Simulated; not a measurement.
# YC2: what changed settings do

Aim: change settings of a sound input for YC2 at random, sound and unsound, see how each run ends, and step back from each failure until it runs.

Program: an electronic-structure code. Level of theory: DFT PBE, scalar-relativistic, plane waves, PAW for the reference; the trials change it, as their inputs show. These are calculated values, not measurements.

5 further runs of the same task are left out: 2 that didn't finish, 3 set aside as unsound or not needed.

## 1. Starting point

Symmetry: I4/mmm, No. 139, tetragonal system. The conventional cell has a = 3.674 Å, b = 3.674 Å, c = 6.186 Å, α = 90.00°, β = 90.00°, γ = 90.00°. Y (site symmetry 4/mmm) has 10 C at 2.45 to 2.68 Å as nearest neighbours. C (site symmetry 4mm) has 1 C at 1.30 Å as nearest neighbours.

Coordinates:

```
CELL_PARAMETERS angstrom
-1.83685 1.83685 3.09306
1.83685 -1.83685 3.09306
1.83685 1.83685 -3.09306
ATOMIC_POSITIONS crystal
Y 0.00000 0.00000 0.00000
C 0.60469 0.60469 0.00000
C 0.39531 0.39531 0.00000
```

The structure comes from the Materials Project (structure only); it is used as listed.

## 2. The reference input

The input, input.yaml:

```yaml
crystal:
  lattice:
    - [-1.8368480208, 1.8368480208, 3.0930619786]
    - [1.8368480208, -1.8368480208, 3.0930619786]
    - [1.8368480208, 1.8368480208, -3.0930619786]
  atoms:
    - { symbol: "Y", position: [0.0, 0.0, 0.0] }
    - { symbol: C, position: [0.60468846, 0.60468846, 0.0] }
    - { symbol: C, position: [0.39531154, 0.39531154, 0.0] }
basis:
  ecutwfc: 420
kpoints:
  mp_grid: { grid: [6, 6, 6] }
hamiltonian:
  xc: pbe
scf:
  occupations: { method: gaussian, width: 0.1 }
output:
  forces: true
  stress: true
  eigenvalues: true
```

Its results, from an earlier run: -1450.3881 eV/atom at zero smearing, pressure 0.89 GPa, largest force 0.380 eV/Å, no gap on the mesh, in 6 SCF cycles and 3.7 s.

Settings here are deliberately varied, not converged. Energies are extrapolated to zero smearing. Many trials also carry a cap on SCF cycles, which stays when other changes are undone.

## 3. Trial 1

input.yaml, as its differences from that of step 2:

```diff
@@ -10,3 +10,3 @@
 basis:
-  ecutwfc: 420
+  ecutwfc: 560
 kpoints:
@@ -16,3 +16,3 @@
 scf:
-  occupations: { method: gaussian, width: 0.1 }
+  occupations: { method: fermi_dirac, width: 0.036 }
 output:
```

Run with:

```sh
dft run input.yaml --threads 1 --pin off --max-ram 1331MiB --backend cpu --events-out ev --progress --plain --runs-dir out
```

Output, cut to the lines that bear on the results:

```text
[...]
SCF converged after 6 iterations
Free energy (F): -4351.173621 eV
[...]
E sigma→0 (E₀):  -4351.170103 eV
Entropy (-TS):   -0.007036 eV (-2.345 meV/atom)
Fermi energy:    11.007507 eV
[...]
--- Forces (eV/Å), atoms counted from 1 ---
  atom   1  Y     -0.00000000     0.00000000     0.00000000
  atom   2  C      0.00000000    -0.00000000     0.38376194
  atom   3  C      0.00000000    -0.00000000    -0.38376194
[...]
--- Stress (GPa, compression-positive) ---
        0.760748       0.000000       0.000000
        0.000000       0.760748      -0.000000
       -0.000000       0.000000       1.128711
  P = ⅓ Tr σ = 0.8834 GPa (8.834 kbar)
--- Band table (eV; the first three rows and the last of 30) ---
  k-point 0: bands = ["-31.7030", "-11.6810", "-11.6810", "-11.4825", "-4.6702", "5.1651", "6.0988", "7.6391", "7.6391", "10.4428", "10.4428", "11.4016", "13.4345", "13.8872"]
[...]
```

Wall time 7.8 s (1 thread of an x86-64 CPU, shared host); peak memory 0.34 GiB.

The run converges in 6 SCF iterations on 30 irreducible k-points: energy 1.89 meV per atom below the reference, pressure 0.88 GPa, largest force 0.384 eV/Å, no gap on the mesh.

## 4. Trial 2

input.yaml, as its differences from that of step 2:

```diff
@@ -9,2 +9,3 @@
     - { symbol: C, position: [0.39531154, 0.39531154, 0.0] }
+total_charge: 1
 basis:
@@ -14,3 +15,3 @@
 hamiltonian:
-  xc: pbe
+  xc: pbesol
 scf:
```

Run with:

```sh
dft run input.yaml --threads 1 --pin off --max-ram 1331MiB --backend cpu --events-out ev --progress --plain --runs-dir out
```

Output, cut to the lines that bear on the results:

```text
Warning: RAYON_NUM_THREADS=1 ignored (pool sized by the plan → 1); use --threads N
[...]
Pseudopotentials: kind: paw
Pseudopotential: Y, paw, valence charge 11, recommended cutoff 420 eV (normal), Y.paw
Pseudopotential: C, paw, valence charge 4, recommended cutoff 420 eV (normal), C.paw
Functional definition: PBEsol
[...]
Crystal: 3 atoms, lattice volume = 41.744 Å³
Basis set: ecut = 420 eV, 815 PW (Γ), exchange–correlation on 54×54×54 points (8 copies of the dense FFT grid, shifted against one another)
Bands: 13, of which v1, the nominal top of the filled ones, is band 9 counted from 1 (8 counted from 0)
Symmetry: 16 space group operations
Space group: I4/mmm (ITA 139), of the structure as read, at distance tolerance 3.5e-5 Å
k-points: 30 of 216
[...]
SCF iter   1: F=—  HF=-4299.765332 eV  |F-HF|=—  |Δ(HF+E_count)|=         —  Δρ=5.09e-2  dr2=1.25e0  ethr=1.77e-3  ⟨swp⟩=5.3  Hψ=2021  notcnv=0
[...]
SCF iter   8: F=-4299.134122 eV  HF=-4299.134122 eV  |F-HF|=2.57e-9  |Δ(HF+E_count)|=   7.68e-8  Δρ=3.49e-6  dr2=4.72e-9  ethr=5.56e-10  ⟨swp⟩=5.2  Hψ=1690  notcnv=0
[...]
SCF converged after 8 iterations
Free energy (F): -4299.134122 eV
[...]
E sigma→0 (E₀):  -4299.133597 eV
Entropy (-TS):   -0.001051 eV (-0.350 meV/atom)
Fermi energy:    8.368549 eV
[...]
--- Forces (eV/Å), atoms counted from 1 ---
  atom   1  Y      0.00000000     0.00000000     0.00000000
  atom   2  C      0.00000000    -0.00000000    -1.90057447
  atom   3  C      0.00000000    -0.00000000     1.90057447
[...]
--- Stress (GPa, compression-positive) ---
       27.377384       0.000000       0.000000
        0.000000      27.377384       0.000000
        0.000000       0.000000      20.626983
  P = ⅓ Tr σ = 25.1273 GPa (251.273 kbar)
--- Band table (eV; the first three rows and the last of 30) ---
  k-point 0: bands = ["-31.6077", "-11.5687", "-11.5687", "-11.4628", "-4.5483", "5.2317", "6.1326", "7.6978", "7.6978", "10.5607", "10.5607", "11.6705", "13.6007"]
[...]
```

Wall time 6.1 s (1 thread of an x86-64 CPU, shared host); peak memory 0.32 GiB.

The run converges in 8 SCF iterations on 30 irreducible k-points: pressure 25.13 GPa (with the neutralising background of the charged cell), largest force 1.901 eV/Å, no gap on the mesh.

## 5. Trial 3

input.yaml, as its differences from that of step 2:

```diff
@@ -14,5 +14,8 @@
 hamiltonian:
-  xc: pbe
+  xc: lda
+  pseudopotentials: { kind: ultrasoft }
 scf:
   occupations: { method: gaussian, width: 0.1 }
+  n_extra_bands: -2
+  max_iter: 97
 output:
```

Run with:

```sh
dft run input.yaml --threads 1 --pin off --max-ram 1331MiB --backend cpu --events-out ev --progress --plain --runs-dir out
```

Output:

```text
Error: YAML parse error: error: line 16 column 29: unknown variant `ultrasoft`, expected one of nc, nc_fr, paw, paw_fr, all_electron
  --> <input>:16:29
   |
14 | hamiltonian:
15 |   xc: lda
16 |   pseudopotentials: { kind: ultrasoft }
   |                             ^ unknown variant `ultrasoft`, expected one of nc, nc_fr, paw, paw_fr, all_electron
17 | scf:
18 |   occupations: { method: gaussian, width: 0.1 }
   |
```

Wall time 0.09 s (1 thread, shared host); peak memory 0.05 GiB.

The program refuses the input.

## 6. Trial 3, with the potentials set back

input.yaml, as its differences from that of step 5:

```diff
@@ -15,3 +15,2 @@
   xc: lda
-  pseudopotentials: { kind: ultrasoft }
 scf:
```

Run with:

```sh
dft run input.yaml --threads 1 --pin off --max-ram 1331MiB --backend cpu --events-out ev --progress --plain --runs-dir out
```

Output:

```text
Error: YAML parse error: error: line 18 column 18: invalid u64
  --> <input>:18:18
   |
16 | scf:
17 |   occupations: { method: gaussian, width: 0.1 }
18 |   n_extra_bands: -2
   |                  ^ invalid u64
19 |   max_iter: 97
20 | output:
   |
```

Run time: 0.08 s. Hardware: 1 thread, shared host; peak memory 0.05 GiB.

The program refuses the input.

## 7. Trial 3, with the band count set back

input.yaml, as its differences from that of step 6:

```diff
@@ -17,3 +17,2 @@
   occupations: { method: gaussian, width: 0.1 }
-  n_extra_bands: -2
   max_iter: 97
```

Run with:

```sh
dft run input.yaml --threads 1 --pin off --max-ram 1331MiB --backend cpu --events-out ev --progress --plain --runs-dir out
```

Output, cut to the lines that bear on the results:

```text
[...]
SCF converged after 6 iterations
Free energy (F): -4232.121451 eV
[...]
E sigma→0 (E₀):  -4232.117276 eV
Entropy (-TS):   -0.008350 eV (-2.783 meV/atom)
Fermi energy:    10.647506 eV
[...]
--- Forces (eV/Å), atoms counted from 1 ---
  atom   1  Y      0.00000000     0.00000000    -0.00000000
  atom   2  C      0.00000000    -0.00000000    -0.06906825
  atom   3  C      0.00000000     0.00000000     0.06906825
[...]
--- Stress (GPa, compression-positive) ---
       -5.951227       0.000000       0.000000
        0.000000      -5.951227      -0.000000
       -0.000000      -0.000000      -7.839967
  P = ⅓ Tr σ = -6.5808 GPa (-65.808 kbar)
--- Band table (eV; the first three rows and the last of 30) ---
  k-point 0: bands = ["-31.8268", "-11.8449", "-11.8449", "-11.6659", "-4.7958", "4.8464", "6.0087", "7.3400", "7.3400", "10.0931", "10.0931", "10.9959", "13.0562", "13.5464"]
[...]
```

Run time: 3.3 s. Hardware: 1 thread of an x86-64 CPU, shared host; peak memory 0.3 GiB.

The run converges in 6 SCF iterations on 30 irreducible k-points: pressure -6.58 GPa, largest force 0.069 eV/Å, no gap on the mesh.

## 8. Trial 4

The input, input.yaml:

```yaml
crystal:
  lattice:
    - [-1.8368480208, 1.8368480208, 3.0930619786]
    - [1.8368480208, -1.8368480208, 3.0930619786]
    - [1.8368480208, 1.8368480208, -3.0930619786]
  atoms:
    - { symbol: "Y", position: [0.514, 0.078, 0.244], spin: 0.1 }
    - { symbol: C, position: [1.11868846, 0.68268846, 0.244] }
    - { symbol: C, position: [0.90931154, 0.47331154, 0.244] }
basis:
  ecutwfc: 420
kpoints:
  mp_grid: { grid: [6, 6, 6] }
hamiltonian:
  xc: pbe
scf:
  occupations: { method: fermi_dirac, width: 0.085 }
  lower_state_search: "off"
output:
  forces: true
  stress: true
  eigenvalues: true
  populations: true
magnetization:
  spin_polarized: true
  magnetic_field: 300
```

Run with:

```sh
dft run input.yaml --threads 1 --pin off --max-ram 1331MiB --backend cpu --events-out ev --progress --plain --runs-dir out
```

Output, cut to the lines that bear on the results:

```text
Warning: RAYON_NUM_THREADS=1 ignored (pool sized by the plan → 1); use --threads N
[...]
Pseudopotentials: kind: paw
Pseudopotential: Y, paw, valence charge 11, recommended cutoff 420 eV (normal), Y.paw
Pseudopotential: C, paw, valence charge 4, recommended cutoff 420 eV (normal), C.paw
Functional definition: PBE
[...]
Crystal: 3 atoms, lattice volume = 41.744 Å³
Basis set: ecut = 420 eV, 815 PW (Γ), exchange–correlation on 54×54×54 points (8 copies of the dense FFT grid, shifted against one another)
Bands: 14, of which v1, the nominal top of the filled ones, is band 10 counted from 1 (9 counted from 0)
Symmetry: 16 space group operations
Space group: I4/mmm (ITA 139), of the structure as read, at distance tolerance 3.5e-5 Å
Magnetic group: BNS 139.531 (UNI 1191), of the structure as read, at distance tolerance 3.5e-5 Å
k-points: 30 of 216
[...]
Starting moments: Σ|m| = 0.1 μB on 1 of 3 sites
[...]
Free energy (F): -4351.182261 eV
[...]
E sigma→0 (E₀):  -4351.167176 eV
Entropy (-TS):   -0.030169 eV (-10.056 meV/atom)
Fermi energy:    11.002551 eV
[...]
--- Forces (eV/Å), atoms counted from 1 ---
  atom   1  Y      0.00000000    -0.00000000     0.00000000
  atom   2  C     -0.00000000    -0.00000000     0.34119660
  atom   3  C     -0.00000000     0.00000000    -0.34119660
[...]
--- Stress (GPa, compression-positive) ---
        0.580059       0.000000      -0.000000
        0.000000       0.580059       0.000000
        0.000000      -0.000000       1.629176
  P = ⅓ Tr σ = 0.9298 GPa (9.298 kbar)
--- Band table (eV; the first three rows and the last of 60) ---
  k-point 0 ↑: bands = ["-31.7243", "-11.7023", "-11.7023", "-11.5067", "-4.6916", "5.1403", "6.0724", "7.6174", "7.6174", "10.4154", "10.4154", "11.3725", "13.4081", "13.8671"]
[...]
--- Löwdin populations: 3 sites ---
  site symbol       q [e]    m [muB]
     0      Y     10.1994     0.0223
     1      C      4.3697     0.0074
     2      C      4.3697     0.0074
  spilling = 0.003220 (of n_electrons = 19.000000)
```

Run time: 11 s. Hardware: 1 thread of an x86-64 CPU, shared host; peak memory 0.32 GiB.

The run converges in 13 SCF iterations on 30 irreducible k-points: pressure 0.93 GPa, largest force 0.341 eV/Å, no gap on the mesh, cell moment 0.04 μB.

[end of part 1 of 2]
